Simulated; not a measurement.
# V3Sn: a trial structure relaxed

Where does V3Sn go from the start given, structure reported for this formula (P6_3/mmc, No. 194)?

Program: an electronic-structure code. Level of theory: DFT PBE, scalar-relativistic, plane waves, PAW. These are calculated values, not measurements.

1 further run of the same task is left out (for a known fault of the program).

### Step 1. The starting structure

The structure is hexagonal, space group P6_3/mmc (No. 194). The conventional cell has a = 5.694 Å, b = 5.694 Å, c = 4.555 Å, α = 90.00°, β = 90.00°, γ = 120.00°. V (site symmetry mm2) has 4 Sn at 2.81 to 2.85 Å and 8 V at 2.81 to 2.85 Å as nearest neighbours. Sn (site symmetry -6m2) is surrounded by 12 V at 2.81 to 2.85 Å.

Coordinates:

```
V Sn
1.0
     5.69400    0.00000    0.00000
    -2.84700    4.93115    0.00000
     0.00000    0.00000    4.55500
V Sn
6 2
Cartesian
  2.8470 3.2841 1.1387
  -1.4207 4.1076 3.4162
  1.4263 0.8235 1.1387
  0.0000 1.6470 3.4162
  4.2677 0.8235 1.1387
  1.4207 4.1076 3.4162
  0.0000 3.2874 1.1387
  2.8470 1.6437 3.4162
```

### Step 2. Quick check of gap, pressure and forces

input.yaml

```yaml
crystal:
  lattice:
    - [5.6940005849, 0.0, 0.0]
    - [-2.8470002925, 4.9311491557, 0.0]
    - [0.0, 0.0, 4.555]
  atoms:
    - { symbol: V, position: [0.833, 0.666, 0.25], spin: 2.0 }
    - { symbol: V, position: [0.167, 0.833, 0.75], spin: 2.0 }
    - { symbol: V, position: [0.334, 0.167, 0.25], spin: 2.0 }
    - { symbol: V, position: [0.167, 0.334, 0.75], spin: 2.0 }
    - { symbol: V, position: [0.833, 0.167, 0.25], spin: 2.0 }
    - { symbol: V, position: [0.666, 0.833, 0.75], spin: 2.0 }
    - { symbol: Sn, position: [0.3333333333, 0.6666666667, 0.25] }
    - { symbol: Sn, position: [0.6666666667, 0.3333333333, 0.75] }
basis:
  ecutwfc: 420
kpoints:
  mp_grid: { grid: [6, 6, 4] }
hamiltonian:
  xc: pbe
scf:
  occupations: { method: gaussian, width: 0.1 }
  lower_state_search: "off"
output:
  forces: true
  stress: true
  eigenvalues: true
  populations: true
magnetization:
  spin_polarized: true
```

Launch:

```bash
$ dft run input.yaml --threads 1 --pin off --max-ram 2560MiB --backend cpu --events-out ev --progress --plain --runs-dir out
```

The program printed, cut to the lines that bear on the results:

```text
[...]
SCF converged after 25 iterations
Magnetization: 0.0001 μB (53.0001 up, 52.9999 down)
Absolute magnetization: 0.0001 μB (∫|ρ↑−ρ↓|, with the PAW one-centre terms)
Spin contamination: 0.0000 ħ² per cell (⟨S²⟩ above its minimum at these occupations)
[...]
Free energy (F): -29522.268078 eV
[...]
E sigma→0 (E₀):  -29522.236308 eV
Entropy (-TS):   -0.063539 eV (-7.942 meV/atom)
Fermi energy:    15.430322 eV
[...]
--- Forces (eV/Å), atoms counted from 1 ---
  atom   1  V     -0.00000000     1.27827691     0.00000000
  atom   2  V     -1.10702028     0.63913846     0.00000000
  atom   3  V     -1.10702028    -0.63913846     0.00000000
[...]
  atom   7  Sn    -0.00000000    -0.00000000     0.00000000
  atom   8  Sn     0.00000000     0.00000000     0.00000000
[...]
--- Stress (GPa, compression-positive) ---
       -6.876857       0.000000       0.000000
       -0.000000      -6.876857       0.000000
        0.000000       0.000000      -2.528941
  P = ⅓ Tr σ = -5.4276 GPa (-54.276 kbar)
--- Band table (eV; the first three rows and the last of 42) ---
[...]
--- Löwdin populations: 8 sites ---
  site symbol       q [e]    m [muB]
     0      V     12.6520     0.0000
     1      V     12.6520     0.0000
     2      V     12.6520     0.0000
     3      V     12.6520     0.0000
     4      V     12.6520     0.0000
     5      V     12.6520     0.0000
     6     Sn     14.6376     0.0000
     7     Sn     14.6376     0.0000
  spilling = 0.007669 (of n_electrons = 106.000000)
```

It took 72 s on 1 thread of Arm Neoverse V2, shared host; peak memory 0.58 GiB.

By site:

```
atom  Löwdin electrons
  V1             12.65
  V2             12.65
  V3             12.65
  V4             12.65
  V5             12.65
  V6             12.65
 Sn7             14.64
 Sn8             14.64
```

The Löwdin counts miss 0.81 of the 106 electrons, which the atomic orbitals do not span, so they are no charges.

The probe gives pressure -5.4 GPa, largest force 1.28 eV/Å, gap on this mesh none (metal). With stress or forces this large, a rough relaxation on a coarse mesh goes ahead of the careful one.

[end of part 1 of 3]
